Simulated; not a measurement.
# CaSnF6: candidate structures

Aim: relax 2 candidate structures of CaSnF6 by the same steps and rank them by energy.

Program: an electronic-structure code. Level of theory: DFT PBE, scalar-relativistic, plane waves, PAW. These are calculated values, not measurements.

### 1 The system as given

It takes space group R-3 (No. 148, trigonal). Conventional cell: a = 5.798 Å, b = 5.798 Å, c = 14.649 Å, α = 90.00°, β = 90.00°, γ = 120.00°. Around Ca (site symmetry -3) lie 6 F at 2.25 Å. Sn (site symmetry -3) is surrounded by 6 F at 1.97 Å. F (site symmetry 1) is surrounded by 1 Sn at 1.97 Å and 1 Ca at 2.25 Å.

Structure file:

```cif
data_structure
_symmetry_space_group_name_H-M 'R-3:H'
_symmetry_Int_Tables_number 148
_cell_length_a 5.7982
_cell_length_b 5.7982
_cell_length_c 14.6492
_cell_angle_alpha 90.000
_cell_angle_beta 90.000
_cell_angle_gamma 120.000
_cell_volume 426.52
loop_
_atom_site_label
_atom_site_type_symbol
_atom_site_symmetry_multiplicity
_atom_site_Wyckoff_symbol
_atom_site_fract_x
_atom_site_fract_y
_atom_site_fract_z
_atom_site_occupancy
Ca1 Ca 3 a 0.00000 0.00000 0.00000 1
Sn1 Sn 3 b 0.33333 0.66667 0.16667 1
F1 F 18 f 0.41677 0.43991 0.24454 1
```

This is candidate A: structure listed in a database for this formula (R-3, No. 148).

### 2 A first look at the start (candidate A)

The input, input.yaml:

```yaml
crystal:
  lattice:
    - [2.8991121398, 1.6738031744, 4.8830704254]
    - [-2.8991121398, 1.6738031744, 4.8830704254]
    - [0.0, -3.3476063487, 4.8830704254]
  atoms:
    - { symbol: Ca, position: [0.0, 0.0, 0.0] }
    - { symbol: Sn, position: [0.5, 0.5, 0.5] }
    - { symbol: F, position: [0.19537122, 0.73233042, 0.33869185] }
    - { symbol: F, position: [0.73233042, 0.33869185, 0.19537122] }
    - { symbol: F, position: [0.66130815, 0.80462878, 0.26766958] }
    - { symbol: F, position: [0.26766958, 0.66130815, 0.80462878] }
    - { symbol: F, position: [0.80462878, 0.26766958, 0.66130815] }
    - { symbol: F, position: [0.33869185, 0.19537122, 0.73233042] }
basis:
  ecutwfc: 420
kpoints:
  mp_grid: { grid: [6, 6, 6] }
hamiltonian:
  xc: pbe
scf:
  occupations: { method: gaussian, width: 0.1 }
  lower_state_search: "off"
output:
  forces: true
  stress: true
  eigenvalues: true
```

Run with:

```console
dft run input.yaml --threads 1 --pin off --max-ram 2560MiB --backend cpu --events-out ev --progress --plain --runs-dir out
```

The log of the run, cut to the lines that bear on the results:

```text
[...]
SCF converged after 6 iterations
Free energy (F): -12699.115037 eV
[...]
E sigma→0 (E₀):  -12699.115037 eV
Fermi energy:    2.233514 eV
[...]
--- Forces (eV/Å), atoms counted from 1 ---
  atom   1  Ca     0.00000000     0.00000000     0.00000000
  atom   2  Sn     0.00000000     0.00000000     0.00000000
  atom   3  F     -0.24826393     0.03443109    -0.16978347
  atom   4  F      0.15395017     0.19778732    -0.16978347
  atom   5  F     -0.09431376     0.23221842     0.16978347
  atom   6  F     -0.15395017    -0.19778732     0.16978347
  atom   7  F      0.24826393    -0.03443109     0.16978347
  atom   8  F      0.09431376    -0.23221842    -0.16978347
[...]
--- Stress (GPa, compression-positive) ---
        2.616986       0.000000      -0.000000
       -0.000000       2.616986       0.000000
        0.000000       0.000000       2.634753
  P = ⅓ Tr σ = 2.6229 GPa (26.229 kbar)
--- Band table (eV; the first three rows and the last of 40) ---
[...]
```

Run time: 10 s. Hardware: 1 thread of Oxide Virtual Turin-like (Zen 5), shared host; peak memory 0.53 GiB.

Read-out: pressure 2.6 GPa, largest force 0.30 eV/Å, gap on this mesh 5.77 eV.

(Continued in part 2 of 4.)
